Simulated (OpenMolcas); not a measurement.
**Re⁶⁺ among point charges: CASSCF and CASPT2 levels and susceptibility**

How does a field of 4 point charges split the states of Re⁶⁺, and what χT follows?

Method: state-averaged CASSCF and CASPT2, spin-orbit coupling by RASSI with atomic mean-field integrals. Code: OpenMolcas 26.06.

## Step 1: The system

| Property | Result |
| --- | --- |
| Species | Re⁶⁺ (rhenium, Z = 75, 69 electrons) |
| Basis | ANO-RCC-VTZP [8s7p5d3f2g1h], 104 functions |
| Scalar Hamiltonian | DKH2, point nucleus |
| Inactive shells | 1s 2s 2p 3s 3p 3d 4s 4p 4d 4f 5s 5p |
| Active space | 1 electron in 5 orbitals (5d) |
| Some configurations of this space | 5d |
| Orbitals | optimised for each spin and parity, averaged over all roots |

Outer shells as boxes (Hund's rule):

5d
```
5d [↑ ][  ][  ][  ][  ]
```

The ion sits among 4 point charges of -1 e arranged as a square (D4h), 1.89 Å from the ion.

Each step is its own input file, run in one work folder so that later steps find the files of earlier ones. Labels, J, g values, rates, χT and fits are worked out afterwards by a script from the matrices that RASSI stores. The input lists half of the charges; inversion (Group=XYZ) makes the rest.

## Step 2: GATEWAY and SEWARD: basis and integrals

The input, a.inp:

```
&GATEWAY
Coord
1

Re 0.0 0.0 0.0
Basis=ANO-RCC-VTZP
Group=XYZ
NoMove
AngMom=0.0 0.0 0.0
AMFI
XField
2 Angstrom 0
1.890000 0.000000 0.000000 -1.000000
0.000000 1.890000 0.000000 -1.000000
&SEWARD
```

Log:

```text
Basis set label: RE.ANO-RCC...8S7P5D3F2G1H.

      Electronic valence basis set:
      ------------------
      Associated Effective Charge  75.000000 au
      Associated Actual Charge     75.000000 au
      Nuclear Model: Point charge

      Shell  nPrim  nBasis  Cartesian Spherical Contaminant
         s      24       8        X
         p      21       7        X
         d      15       5                 X
         f      11       3                 X
         g       4       2                 X
         h       2       1                 X
                  Relativistic Douglas-Kroll-Hess integrals:
                    - DKH order of Hamiltonian: 2
                    - DKH order of Properties : 0
                  Atomic mean-field integrals
```

## Step 3: CASSCF: doublets of even parity, 5 roots

The input, a.inp:

```
&RASSCF
FileOrb=start.orb
Symmetry=1
Spin=2
nActEl=1 0 0
Inactive=15 19
Ras2=5 0
CIRoot=5 5 1
SDav=5
CIMx=300
Iter=120 100
PrWF=0.3
OrbListing=Nothing
MaxOrb=0
>>> COPY $Project.JobIph JOB001
```

start.orb holds the contracted functions of the basis, ordered by shell, or the orbitals of the step before.

Log, cut to the lines that bear on the results:

```text
[...]
      Number of active orbitals                  5
[...]
      Spin quantum number                      0.5
[...]
      Active orbitals                            5   0
[...]
      Number of CSFs                             5
      Number of root(s) required                 5
[...]
      Convergence after  9 iterations
[...]
      Natural orbitals and occupation numbers for root  1
      sym 1:   0.000000   0.000000   1.000000   0.000000   0.000000
      Natural orbitals and occupation numbers for root  2
      sym 1:   0.000000   1.000000   0.000000   0.000000   0.000000
      Natural orbitals and occupation numbers for root  3
      sym 1:   1.000000   0.000000   0.000000   0.000000   0.000000
::    RASSCF root number  1 Total energy: -16675.72607227
::    RASSCF root number  2 Total energy: -16675.71807650
::    RASSCF root number  3 Total energy: -16675.71807650
::    RASSCF root number  4 Total energy: -16675.68053009
::    RASSCF root number  5 Total energy: -16675.65261210
```

## Step 4: State interaction with spin-orbit coupling

The input, a.inp:

```
&RASSI
NrOfJobIphs=1 5
1 2 3 4 5
IphNames
JOB001
EJob
SpinOrbit
DIPRint=1.0
SOCoupling=1000.0
Subsets=2
Property=9
'ANGMOM' 1 'ANGMOM' 2 'ANGMOM' 3 'MLTPL  1' 1 'MLTPL  1' 2 'MLTPL  1' 3
'AMFI' 1 'AMFI' 2 'AMFI' 3
SOProperty=3
'ANGMOM' 1 'ANGMOM' 2 'ANGMOM' 3
```

Log, cut to the lines that bear on the results:

```text
SPIN-FREE ENERGIES:
  (Shifted by EMIN (a.u.) =     -16675.7260722703)
 SF State       Relative EMIN(au)   Rel lowest level(eV)    D:o, cm**(-1)      L_eff
     1             0.0000000000        0.0000000000              0.0000         2.0
     2             0.0079957733        0.2175760760           1754.8694         2.0
     3             0.0079957733        0.2175760760           1754.8694         2.0
     4             0.0455421806        1.2392658660           9995.3533         2.0
     5             0.0734601658        1.9989529462          16122.6428         2.0
     Dipole printing threshold changed to   1.00000000E+00
Eigenvalues of complex Hamiltonian:
   -----------------------------------
  (Shifted by EMIN (a.u.) =     -16675.7260722703)
 SO State       Relative EMIN(au)   Rel lowest level(eV)    D:o, cm**(-1)     J-value
     1            -0.0252091576        0.0000000000              0.0000         1.4
     2            -0.0252091576        0.0000000000              0.0000         1.4
     3             0.0047816622        0.8160917827           6582.2241         1.2
     4             0.0047816622        0.8160917827           6582.2241         1.2
     5             0.0232484128        1.3185976648          10635.2074         2.4
     6             0.0232484128        1.3185976648          10635.2074         2.4
     7             0.0470033715        1.9650030217          15848.8182         1.8
     8             0.0470033715        1.9650030217          15848.8182         1.8
     9             0.0851696041        3.0035591191          24225.3380         1.2
    10             0.0851696041        3.0035591191          24225.3380         1.2
Weights of the five most important spin-orbit-free states for each spin-orbit state.
[...]
```

These steps took 4.9 s in all on 1 thread, shared host.

Spin-free states, with their symmetry labels:

```
state  degeneracy  E (cm-1)  free-ion L (%)
  2A1           1         0         D (100)
   2E           2      1755         D (100)
  2B2           1      9995         D (100)
  2B1           1     16123         D (100)
```

With spin-orbit coupling:

| E (cm-1) | Degeneracy | Label | 2S+1 | g |
| --- | --- | --- | --- | --- |
| 0.0 | 2 | E1/2 | 2 | 0.96 1.47 1.47 |
| 6582 | 2 | E3/2 | 2 | 0.12 0.12 3.32 |
| 10635 | 2 | E1/2 | 2 | 1.04 3.48 3.48 |
| 15849 | 2 | E3/2 | 2 | 1.72 1.73 1.73 |
| 24225 | 2 | E3/2 | 2 | 1.61 1.61 5.04 |

Principal g values are given for doublets only; a zero marks a field direction without first-order Zeeman splitting.

Powder χT (cm³ K/mol): 0.16 at 2 K, 0.16 at 5 K, 0.17 at 10 K, 0.17 at 20 K, 0.17 at 50 K, 0.17 at 100 K, 0.17 at 150 K, 0.17 at 200 K, 0.17 at 250 K, 0.17 at 300 K.

## Step 5: CASPT2: IPEA 0.25, imaginary shift 0.1 (closed shells correlated: 5s 5p)

The input, a.inp:

```
>>> COPY JOB001 $Project.JobIph
&CASPT2
Multistate=5 1 2 3 4 5
NoMult
Frozen=14 16
IPEA=0.25
Imaginary=0.1
MaxIter=60
WThr=0.0 0.3 0.05
PrWF=0.5
NoMix
```

Log:

```text
Orbital specifications:
      -----------------------

      Symmetry species                           1   2
                                                ag  au
      Frozen orbitals                           14  16
      Inactive orbitals                          1   3
      Active orbitals                            5   0
      Secondary orbitals                        31  34
      Deleted orbitals                           0   0
      Number of basis functions                 51  53
Type of calculation                        SS-CASPT2
      Fock operator                              state-specific
      IPEA shift                                 0.25
      Real shift                                 0.00
      Imaginary shift                            0.10
      The input orbitals will be transformed to quasi-canonical
Reference energy:      -16675.7260722703
      E2 (Non-variational):      -0.1980147381
      Shift correction:          -0.0000488678
      E2 (Variational):          -0.1980636059
      Total energy:          -16675.9241358761
      Residual norm:              0.0000000792
      Reference weight:           0.97239
      Contributions to the CASPT2 correlation energy
      Active & Virtual Only:          0.0000000000
      One Inactive Excited:          -0.0410693282
      Two Inactive Excited:          -0.1569454099
Reference energy:      -16675.7180764969
      E2 (Non-variational):      -0.1982366323
      Shift correction:          -0.0000491629
      E2 (Variational):          -0.1982857952
      Total energy:          -16675.9163622922
      Residual norm:              0.0000000797
      Reference weight:           0.97231
      Contributions to the CASPT2 correlation energy
      Active & Virtual Only:          0.0000000001
      One Inactive Excited:          -0.0415053247
      Two Inactive Excited:          -0.1567313077
::    CASPT2 Root  1     Total energy: -16675.92413588
::    CASPT2 Root  2     Total energy: -16675.91636229
::    CASPT2 Root  3     Total energy: -16675.91636233
::    CASPT2 Root  4     Total energy: -16675.87859732
::    CASPT2 Root  5     Total energy: -16675.85085805
```

This run: 2.6 s of run time, 1 thread, shared host.

SS-CASPT2: lowest energy less the reference's lowest, -0.1981 hartree; reference weights 0.972.

Spin-free states, with their symmetry labels:

```
state  degeneracy  E (cm-1)  free-ion L (%)
  2A1           1         0         D (100)
   2E           2      1706         D (100)
  2B2           1      9995         D (100)
  2B1           1     16083         D (100)
```

With spin-orbit coupling:

| E (cm-1) | Degeneracy | Label | 2S+1 | g |
| --- | --- | --- | --- | --- |
| 0 | 2 | E1/2 | 2 | 0.95 1.48 1.48 |
| 6570 | 2 | E3/2 | 2 | 0.12 0.12 3.32 |
| 10640 | 2 | E1/2 | 2 | 1.05 3.48 3.48 |
| 15860 | 2 | E3/2 | 2 | 1.72 1.72 1.73 |
| 24220 | 2 | E3/2 | 2 | 1.60 1.60 5.05 |

Powder χT (cm³ K/mol): 0.17 at 2 K, 0.17 at 5 K, 0.17 at 10 K, 0.17 at 20 K, 0.17 at 50 K, 0.17 at 100 K, 0.17 at 150 K, 0.17 at 200 K, 0.17 at 250 K, 0.17 at 300 K.

## Step 6: The methods side by side

A. CASSCF
B. SS-CASPT2, IPEA 0.25, imaginary shift 0.1 (closed shells correlated: 5s 5p)

```
method  ground state  first state of that spin (cm-1)  first gap with spin-orbit (cm-1)  χT at 300 K
     A           2A1                          2E 1755                            6582.2         0.17
     B           2A1                          2E 1706                            6569.5         0.17
```

## Step 7: Summary of results

| quantity | value |
| --- | --- |
| method | SS-CASPT2, IPEA 0.25, imaginary shift 0.1 (closed shells correlated: 5s 5p) |
| spin-free ground state | 2A1, 1-fold in its orbital part |
| first state of the same spin within the active space | 2E at 1710 cm⁻¹ |
| lowest level | 2-fold E1/2, g = 0.95, 1.48, 1.48 |
| next level | 6569.5 cm⁻¹ |
| χT at 300 K | 0.17 cm³ K/mol |
| effective moment at 300 K | 1.18 μB |

Cost by method:

```
                                              method  time of its own steps  time with the reference
                                           A. CASSCF                  4.9 s                    4.9 s
B. SS-CASPT2, IPEA 0.25, imaginary shift 0.1, +5s 5p                  2.6 s                    7.5 s
```

Times are of one thread on a shared host.

**Reading.** The spin-free ground state (2A1) comes to 100 % from free-ion D terms and keeps the highest spin of the shell. χT at 300 K is 0.17, against 0.38 cm³ K/mol for the spin alone, so orbital moment lowers it. The field of point charges can differ much from that of real complexes. Point charges carry no covalency, so the field is a model and not that of real ligands.
